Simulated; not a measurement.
# Sn: convergence and cost, part 3 of 4

Aim, for Sn: relax the cell with several choices of functional.

DFT PBEsol, scalar-relativistic, plane waves, PAW for the base; runs at other levels say so in their headings and inputs. Earlier steps stand in the parts before. Steps at another level of theory say so in their titles or inputs.

### Step 5. Relaxing with functional PBE

Contents of input.yaml:

```yaml
crystal:
  lattice:
    - [-1.59075, 1.59075, 2.91565]
    - [1.59075, -1.59075, 2.91565]
    - [1.59075, 1.59075, -2.91565]
  atoms:
    - { symbol: Sn, position: [0.0, 0.0, 0.0] }
basis:
  ecutwfc: 420
kpoints:
  mp_grid: { grid: [18, 18, 18] }
hamiltonian:
  xc: pbe
scf:
  occupations: { method: gaussian, width: 0.1 }
output:
  forces: true
  stress: true
  eigenvalues: true
relax:
  adjacent_minimum: "off"
  f_tol: 0.01
  max_steps: 60
  cell: { stress_tol: 0.05 }
```

On the command line:

```console
$ dft run input.yaml --threads 1 --pin off --max-ram 2560MiB --backend cpu --events-out ev --progress --plain --runs-dir out
```

Output:

```text
Warning: RAYON_NUM_THREADS=1 ignored (pool sized by the plan → 1); use --threads N
Engine: dft, x86_64-unknown-linux-gnu
Pseudopotentials: kind: paw
Pseudopotential: Sn, paw, valence charge 14, recommended cutoff 420 eV (normal), Sn.paw
Functional definition: PBE
  parameter kappa = 0.804
  parameter beta = 0.06672455060314922
  exchange = pbe_x(kappa = kappa, mu = beta*pi^2/3)
  correlation = pbe_c(beta = beta)
Crystal: 1 atoms, lattice volume = 29.512 Å³
Basis set: ecut = 420 eV, 581 PW (Γ), exchange–correlation on 50×50×50 points (8 copies of the dense FFT grid, shifted against one another)
Bands: 11, of which v1, the nominal top of the filled ones, is band 7 counted from 1 (6 counted from 0)
Symmetry: 16 space group operations
Space group: I4/mmm (ITA 139), of the structure as read, at distance tolerance 3.1e-5 Å
k-points: 480 of 5832
Non-local potential: Sn, projectors of the file, l = 0: 2, l = 1: 2, l = 2: 2, l = 3: 2
PAW form: soft (Blöchl's): semilocal exchange-correlation on the pseudo side does not see the compensation charge
PAW one-centre angular grid: Sn, 590 points (default); XC on 64 Gauss nodes
Initial density: superposition of atomic densities (neutral atoms: chi_scale 0, normalization atom), corrected by the library's trained network
Initial wavefunctions: pseudopotential atomic-orbital guess
Functional: x = pbe(κ = 0.804, μ = 0.2195149727645171), c = pbe(β = 0.06672455060314922)
SCF iter   1: F=—  HF=-6024.109211 eV  |F-HF|=—  |Δ(HF+E_count)|=         —  Δρ=8.62e-4  dr2=1.59e-4  ethr=1.77e-3  ⟨swp⟩=5.0  Hψ=31122  notcnv=0
preconditioner: auto → Kerker (q_TF=auto, 2.409 Å⁻¹)  [metal: Δε(μ)=0.012 eV  Ē_g=22.823 eV  σ=0.100 eV  W_gap=0.07  n_scr=10 (ndim 8)  ℏωp=25.6 eV  f_vac=0.000  D(μ)=0.59/eV (n_scr^D=0)]
SCF iter   2: F=—  HF=-6024.108716 eV  |F-HF|=—  |Δ(HF+E_count)|=   4.95e-4  Δρ=5.54e-4  dr2=6.91e-5  ethr=1.14e-6  ⟨swp⟩=2.2  Hψ=12163  notcnv=0
SCF iter   3: F=—  HF=-6024.108752 eV  |F-HF|=—  |Δ(HF+E_count)|=   3.66e-5  Δρ=2.24e-4  dr2=1.21e-5  ethr=4.94e-7  ⟨swp⟩=3.0  Hψ=8544  notcnv=0
SCF iter   4: F=—  HF=-6024.108760 eV  |F-HF|=—  |Δ(HF+E_count)|=   7.92e-6  Δρ=5.56e-5  dr2=6.09e-7  ethr=8.63e-8  ⟨swp⟩=2.0  Hψ=6151  notcnv=0
iter 5 did not close the SCF: its close was put off for the readings that it lacked (scf_convergence_deferred on its scf_iter line)
SCF iter   5: F=-6024.108760 eV  HF=-6024.108760 eV  |F-HF|=1.12e-9  |Δ(HF+E_count)|=   4.36e-7  Δρ=8.11e-6  dr2=1.47e-8  ethr=4.35e-9  ⟨swp⟩=2.0  Hψ=8544  notcnv=0
SCF iter   6: F=-6024.108760 eV  HF=-6024.108760 eV  |F-HF|=1.26e-10  |Δ(HF+E_count)|=   5.97e-9  Δρ=9.99e-7  dr2=2.84e-10  ethr=1.05e-10  ⟨swp⟩=2.9  Hψ=18493  notcnv=0
SCF 1 converged in 6 iterations: F = -6024.108760 eV  dr2 = 2.84e-10
relax step   1: F+E_penalty+E_count = -6024.10875993 eV  Δ(F+E_penalty+E_count) = +0.000e0 eV  max|allowed force component| = 0.000e0 eV/Å  Δτ_max = 0.0000 Å  P = -1.634 GPa  Ω = 29.512 Å³  (6 SCF iters, dr2 threshold 1.00e-7 eV, accepted)
Crystal: 1 atoms, lattice volume = 28.411 Å³
Basis set: ecut = 420 eV, 557 PW (Γ), exchange–correlation on 50×50×50 points (8 copies of the dense FFT grid, shifted against one another)
Initial density: handed on by an earlier stage of this run
Initial wavefunctions: those handed on with the density
iter 1 solved again at ethr=8.69e-7 eV; its pass at ethr=3.10e-3 eV (dr2=1.22e-4 eV) is discarded
SCF iter   1: F=—  HF=-6024.125359 eV  |F-HF|=—  |Δ(HF+E_count)|=         —  Δρ=5.82e-4  dr2=1.38e-4  ethr=8.69e-7  ⟨swp⟩=2.0  Hψ=50458  notcnv=0
preconditioner: auto → Kerker (q_TF=auto, 2.425 Å⁻¹)  [metal: Δε(μ)=0.004 eV  Ē_g=22.963 eV  σ=0.100 eV  W_gap=0.02  n_scr=10 (ndim 8)  ℏωp=26.1 eV  f_vac=0.000  D(μ)=0.71/eV (n_scr^D=0)]
SCF iter   2: F=—  HF=-6024.125343 eV  |F-HF|=—  |Δ(HF+E_count)|=   1.59e-5  Δρ=3.96e-4  dr2=6.60e-5  ethr=8.69e-7  ⟨swp⟩=1.0  Hψ=5280  notcnv=0
SCF iter   3: F=—  HF=-6024.125329 eV  |F-HF|=—  |Δ(HF+E_count)|=   1.38e-5  Δρ=5.32e-5  dr2=1.01e-6  ethr=4.71e-7  ⟨swp⟩=1.6  Hψ=5742  notcnv=0
SCF iter   4: F=-6024.125329 eV  HF=-6024.125329 eV  |F-HF|=5.21e-9  |Δ(HF+E_count)|=   1.67e-7  Δρ=1.33e-5  dr2=4.91e-8  ethr=7.14e-10  ⟨swp⟩=6.4  Hψ=27554  notcnv=0
SCF 2 converged in 4 iterations: F = -6024.125329 eV  dr2 = 4.91e-8
relax step   2: F+E_penalty+E_count = -6024.12532941 eV  Δ(F+E_penalty+E_count) = -1.657e-2 eV  max|allowed force component| = 0.000e0 eV/Å  Δτ_max = 0.0000 Å  P = -0.271 GPa  Ω = 28.411 Å³  energy of the carried Pulay correction = +1.824e-4 eV  (4 SCF iters, dr2 threshold 1.00e-7 eV, accepted)
Crystal: 1 atoms, lattice volume = 27.818 Å³
Basis set: ecut = 420 eV, 541 PW (Γ), exchange–correlation on 50×50×50 points (8 copies of the dense FFT grid, shifted against one another)
iter 1 solved again at ethr=6.50e-6 eV; its pass at ethr=3.10e-3 eV (dr2=9.10e-4 eV) is discarded
SCF iter   1: F=—  HF=-6024.144780 eV  |F-HF|=—  |Δ(HF+E_count)|=         —  Δρ=1.64e-3  dr2=9.89e-4  ethr=6.50e-6  ⟨swp⟩=2.1  Hψ=48422  notcnv=0
preconditioner: auto → Kerker (q_TF=auto, 2.433 Å⁻¹)  [metal: Δε(μ)=0.031 eV  Ē_g=23.028 eV  σ=0.100 eV  W_gap=0.17  n_scr=10 (ndim 8)  ℏωp=26.3 eV  f_vac=0.000  D(μ)=0.43/eV (n_scr^D=0)]
SCF iter   2: F=—  HF=-6024.144660 eV  |F-HF|=—  |Δ(HF+E_count)|=   1.20e-4  Δρ=1.12e-3  dr2=4.71e-4  ethr=6.50e-6  ⟨swp⟩=1.0  Hψ=5280  notcnv=0
SCF iter   3: F=—  HF=-6024.144557 eV  |F-HF|=—  |Δ(HF+E_count)|=   1.03e-4  Δρ=1.19e-4  dr2=3.66e-6  ethr=3.36e-6  ⟨swp⟩=1.5  Hψ=5625  notcnv=0
SCF iter   4: F=—  HF=-6024.144559 eV  |F-HF|=—  |Δ(HF+E_count)|=   1.86e-6  Δρ=4.92e-5  dr2=5.28e-7  ethr=2.62e-8  ⟨swp⟩=2.8  Hψ=8788  notcnv=0
SCF iter   5: F=-6024.144559 eV  HF=-6024.144559 eV  |F-HF|=8.71e-9  |Δ(HF+E_count)|=   2.75e-7  Δρ=8.97e-6  dr2=2.81e-8  ethr=7.14e-10  ⟨swp⟩=5.8  Hψ=24821  notcnv=0
SCF 3 converged in 5 iterations: F = -6024.144559 eV  dr2 = 2.81e-8
relax step   3: F+E_penalty+E_count = -6024.14455878 eV  Δ(F+E_penalty+E_count) = -1.923e-2 eV  max|allowed force component| = 0.000e0 eV/Å  Δτ_max = 0.0000 Å  P = +0.432 GPa  Ω = 27.818 Å³  energy of the carried Pulay correction = +2.746e-4 eV  (5 SCF iters, dr2 threshold 1.00e-7 eV, accepted)
[... from here on, the SCF cycles and remarks between the steps are left out ...]
relax step   4: F+E_penalty+E_count = -6024.14925451 eV  Δ(F+E_penalty+E_count) = -4.696e-3 eV  max|allowed force component| = 0.000e0 eV/Å  Δτ_max = 0.0000 Å  P = +0.609 GPa  Ω = 27.675 Å³  energy of the carried Pulay correction = +2.868e-4 eV  (5 SCF iters, dr2 threshold 1.00e-7 eV, accepted)
relax step   5: F+E_penalty+E_count = -6024.14983199 eV  Δ(F+E_penalty+E_count) = -5.775e-4 eV  max|allowed force component| = 0.000e0 eV/Å  Δτ_max = 0.0000 Å  P = -0.107 GPa  Ω = 28.095 Å³  energy of the carried Pulay correction = +2.117e-4 eV  (3 SCF iters, dr2 threshold 1.00e-7 eV, accepted)
relax step   6: F+E_penalty+E_count = -6024.14988905 eV  Δ(F+E_penalty+E_count) = -5.705e-5 eV  max|allowed force component| = 0.000e0 eV/Å  Δτ_max = 0.0000 Å  P = +0.007 GPa  Ω = 28.028 Å³  energy of the carried Pulay correction = +2.231e-4 eV  (3 SCF iters, dr2 threshold 5.59e-8 eV, accepted)
relax step   7: F+E_penalty+E_count = -6024.15004966 eV  Δ(F+E_penalty+E_count) = -1.606e-4 eV  max|allowed force component| = 0.000e0 eV/Å  Δτ_max = 0.0000 Å  P = +0.136 GPa  Ω = 27.957 Å³  energy of the carried Pulay correction = +2.337e-4 eV  (5 SCF iters, accepted)
relax step   8: F+E_penalty+E_count = -6024.15058056 eV  Δ(F+E_penalty+E_count) = -5.309e-4 eV  max|allowed force component| = 0.000e0 eV/Å  Δτ_max = 0.0000 Å  P = +0.264 GPa  Ω = 27.865 Å³  energy of the carried Pulay correction = +2.466e-4 eV  (3 SCF iters, dr2 threshold 1.00e-7 eV, accepted)
relax step   9: F+E_penalty+E_count = -6024.15107183 eV  Δ(F+E_penalty+E_count) = -4.913e-4 eV  max|allowed force component| = 0.000e0 eV/Å  Δτ_max = 0.0000 Å  P = +0.534 GPa  Ω = 27.682 Å³  energy of the carried Pulay correction = +2.655e-4 eV  (4 SCF iters, dr2 threshold 1.00e-7 eV, accepted)
relax step  10: F+E_penalty+E_count = -6024.14848266 eV  Δ(F+E_penalty+E_count) = +2.589e-3 eV  max|allowed force component| = 0.000e0 eV/Å  Δτ_max = 0.0000 Å  P = +0.553 GPa  Ω = 27.620 Å³  energy of the carried Pulay correction = +2.622e-4 eV  (4 SCF iters, dr2 threshold 1.00e-7 eV, rejected (line search))
relax step  11: F+E_penalty+E_count = -6024.15163843 eV  Δ(F+E_penalty+E_count) = -5.666e-4 eV  max|allowed force component| = 0.000e0 eV/Å  Δτ_max = 0.0000 Å  P = -0.245 GPa  Ω = 28.120 Å³  energy of the carried Pulay correction = +1.838e-4 eV  (6 SCF iters, accepted)
relax step  12: F+E_penalty+E_count = -6024.15178244 eV  Δ(F+E_penalty+E_count) = -1.440e-4 eV  max|allowed force component| = 0.000e0 eV/Å  Δτ_max = 0.0000 Å  P = -0.001 GPa  Ω = 27.976 Å³  energy of the carried Pulay correction = +2.099e-4 eV  (3 SCF iters, dr2 threshold 1.00e-7 eV, accepted)
relax step  13: F+E_penalty+E_count = -6024.15173632 eV  Δ(F+E_penalty+E_count) = +4.612e-5 eV  max|allowed force component| = 0.000e0 eV/Å  Δτ_max = 0.0000 Å  P = -0.021 GPa  Ω = 27.993 Å³  energy of the carried Pulay correction = +2.081e-4 eV  (5 SCF iters, rejected (line search))
relax step  14: F+E_penalty+E_count = -6024.15178294 eV  Δ(F+E_penalty+E_count) = -4.958e-7 eV  max|allowed force component| = 0.000e0 eV/Å  Δτ_max = 0.0000 Å  P = -0.000 GPa  Ω = 27.975 Å³  energy of the carried Pulay correction = +2.100e-4 eV  (5 SCF iters, accepted)
Basis set: ecut = 420 eV, 535 PW (Γ), exchange–correlation on 48×48×48 points (8 copies of the dense FFT grid, shifted against one another)
Initial wavefunctions: pseudopotential atomic-orbital guess (no wavefunctions were taken with the density)
iter 1 solved again at ethr=7.51e-8 eV; its pass at ethr=3.10e-3 eV (dr2=1.05e-5 eV) is discarded
SCF iter   1: F=—  HF=-6024.152115 eV  |F-HF|=—  |Δ(HF+E_count)|=         —  Δρ=9.75e-5  dr2=3.35e-7  ethr=7.51e-8  ⟨swp⟩=2.9  Hψ=44513  notcnv=0
preconditioner: auto → none  [metal: Δε(μ)=0.012 eV  Ē_g=22.963 eV  σ=0.100 eV  W_gap=0.07  n_scr=8 (ndim 8)  ℏωp=26.3 eV  f_vac=0.000  D(μ)=0.47/eV (n_scr^D=0)]
SCF iter   2: F=—  HF=-6024.152116 eV  |F-HF|=—  |Δ(HF+E_count)|=   1.18e-6  Δρ=4.91e-5  dr2=8.35e-8  ethr=2.39e-9  ⟨swp⟩=2.2  Hψ=6699  notcnv=0
SCF iter   3: F=—  HF=-6024.152116 eV  |F-HF|=—  |Δ(HF+E_count)|=   5.03e-7  Δρ=3.36e-6  dr2=1.38e-9  ethr=5.97e-10  ⟨swp⟩=2.3  Hψ=8112  notcnv=0
SCF iter   4: F=—  HF=-6024.152116 eV  |F-HF|=—  |Δ(HF+E_count)|=   1.02e-9  Δρ=8.94e-7  dr2=5.60e-11  ethr=9.85e-12  ⟨swp⟩=2.0  Hψ=8633  notcnv=0
SCF iter   5: F=-6024.152116 eV  HF=-6024.152116 eV  |F-HF|=9.09e-13  |Δ(HF+E_count)|=  2.06e-10  Δρ=5.67e-8  dr2=8.68e-13  ethr=1.00e-12  ⟨swp⟩=5.8  Hψ=19072  notcnv=0
SCF 15 converged in 5 iterations: F = -6024.152116 eV  dr2 = 8.68e-13
relax step  15: F+E_penalty+E_count = -6024.15211619 eV  Δ(F+E_penalty+E_count) = -3.332e-4 eV  max|allowed force component| = 0.000e0 eV/Å  Δτ_max = 0.0000 Å  P = -0.000 GPa  Ω = 27.975 Å³  stress off target by 2.21e-2 GPa  SCF on the basis re-selected at this cell (its energy is not comparable with the rows above)  (5 SCF iters)
basis re-selected at this cell: Δ(F+E_penalty+E_count) = -3.332e-4 eV, ΔP = +0.000 GPa vs the last step (what re-selecting the basis moved, of the pressure what is left beyond the Pulay correction that the steps carried, after the strain that the cell walked since its last selection, with what the two solves' SCF thresholds leave and, on support functions, any second-order correction that the steps lacked; it is no measure of the basis error at this ecutwfc). The dense FFT grid was sized anew with the basis: this SCF ran on 24×24×24 points, the steps before it on 25×25×25, so part of this shift can come from that change (see relax.cell in the input reference). This SCF's stress stands 2.21e-2 GPa from its target on what of the cell is left free (relax.cell.stress_tol is 5.00e-2 GPa) and its largest allowed force component is 0.00e0 eV/Å (relax.f_tol is 1.00e-2 eV/Å): within both
SCF converged after 5 iterations
Free energy (F): -6024.152116 eV
Harris-Foulkes:  -6024.152116 eV  (|F-HF|=9.09e-13)
Internal energy: -6024.149762 eV  (E = F + TS)
E sigma→0 (E₀):  -6024.150939 eV
Entropy (-TS):   -0.002354 eV (-2.354 meV/atom)
Fermi energy:    10.511920 eV
--- Per-component energies (eV) ---
  E_band       = -86.239766
  E_kinetic    = 185.607894
  E_local      = -843.587544  (includes V_loc(G=0)·N_el)
  E_nonlocal   = -32.778514
  E_hartree    = 526.513753
  E_xc         = -382.846914
  E_vxc        = -96.211767  (∫ρ·V_xc dr)
  E_paw        = -4134.473318  (= ΣΔE_a)
  E_vpaw       = -352.297320  (= ΣTr[D̂ρ^β])
  E_aug_tail   = -0.000000  (compensation charges beyond the density's cutoff)
  E_ewald      = -1342.585119
  E_smearing   = -0.002354  (= −TS)
  E_closure    = 0.000000  (closes the sum)
  Σ components = -6024.152116   (vs F -6024.152116, Δ=0.00e0)
--- Forces (eV/Å), atoms counted from 1 ---
  atom   1  Sn     0.00000000     0.00000000    -0.00000000
  max |Σ_I F_I| component: 9.86e-32 eV/Å
--- Stress (GPa, compression-positive) ---
        0.010952      -0.000000       0.000000
       -0.000000       0.010952       0.000000
        0.000000      -0.000000      -0.022055
  P = ⅓ Tr σ = -0.0001 GPa (-0.001 kbar)
--- Band table (eV; the first three rows and the last of 480) ---
  k-point 0: bands = ["-11.0759", "-11.0759", "-11.0429", "-11.0158", "-10.9762", "-0.4394", "17.8918", "18.0034", "18.0034", "21.1010", "22.0684"]
  k-point 1: bands = ["-11.0781", "-11.0706", "-11.0394", "-11.0165", "-10.9759", "-0.3600", "17.4851", "17.6335", "17.6578", "20.3892", "22.5925"]
  k-point 2: bands = ["-11.0844", "-11.0552", "-11.0295", "-11.0198", "-10.9742", "-0.1216", "16.6188", "16.7850", "16.8265", "19.4747", "21.7202"]
  k-point 479: bands = ["-11.1352", "-11.0909", "-10.9329", "-10.9011", "-10.9011", "6.1431", "7.3557", "12.0141", "12.0141", "15.2475", "15.8109"]
--- Relaxed structure (14 steps of the walk, 12 accepted, 1 SCFs on fresh bases) ---
  F+E_penalty+E_count = -6024.15211619 eV   max|allowed force component| = 0.000e0 eV/Å   (the final SCF, on the basis selected at the relaxed cell)
  cell:  # Å, volume = 27.9755 Å³
    - [-1.7387549393281034, 1.7387549393281034, 2.3133473810624356]
    - [1.7387549393281034, -1.7387549393281034, 2.3133473810624356]
    - [1.7387549393281034, 1.7387549393281034, -2.3133473810624356]
  atoms:
    - { symbol: Sn, position: [0.0, 0.0, 0.0] }
```

It took 5.8 min on 1 thread of Intel Xeon at 2.50GHz (Skylake/Cascade Lake), shared host; peak memory 0.48 GiB.

Relaxation path:

```csv
step,energy from step 1 (eV/cell),largest force component (eV/Å),pressure (GPa),volume (Å³)
1,0.0000,0.0000,-1.63,29.51
2,-0.0166,0.0000,-0.27,28.41
3,-0.0358,0.0000,0.43,27.82
4,-0.0405,0.0000,0.61,27.67
5,-0.0411,0.0000,-0.11,28.09
6,-0.0411,0.0000,0.01,28.03
7,-0.0413,0.0000,0.14,27.96
8,-0.0418,0.0000,0.26,27.86
9,-0.0423,0.0000,0.53,27.68
10,-0.0397,0.0000,0.55,27.62
11,-0.0429,0.0000,-0.24,28.12
12,-0.0430,0.0000,0.00,27.98
13,-0.0430,0.0000,-0.02,27.99
14,-0.0430,0.0000,0.00,27.98
15,-0.0434,0.0000,0.00,27.98
```

Step 1 is the start. Step 15 repeats the geometry before it on a plane-wave basis chosen anew for that cell, so its energy need not be comparable with the rows above. Steps 10, 13 were tried and not accepted.

Lengths and angles in the start's conventional setting:

|  | before | after | change |
| --- | --- | --- | --- |
| a (Å) | 3.182 | 3.478 | +9.3 % |
| b (Å) | 3.182 | 3.478 | +9.3 % |
| c (Å) | 5.831 | 4.627 | -20.7 % |
| volume (Å³/atom) | 29.51 | 27.98 | -5.2 % |
| shortest distance (Å) | 3.182 | 3.376 | +6.1 % |
| space group (0.01 Å) | I4/mmm | I4/mmm | same |

Forces and stress were held to the start's 16 operations: a distortion of lower symmetry was not tested.

This run gives -6024.1509 eV/atom at zero smearing, volume 27.98 Å³/atom and no gap on the mesh.

(Part 3 of 4 ends here.)
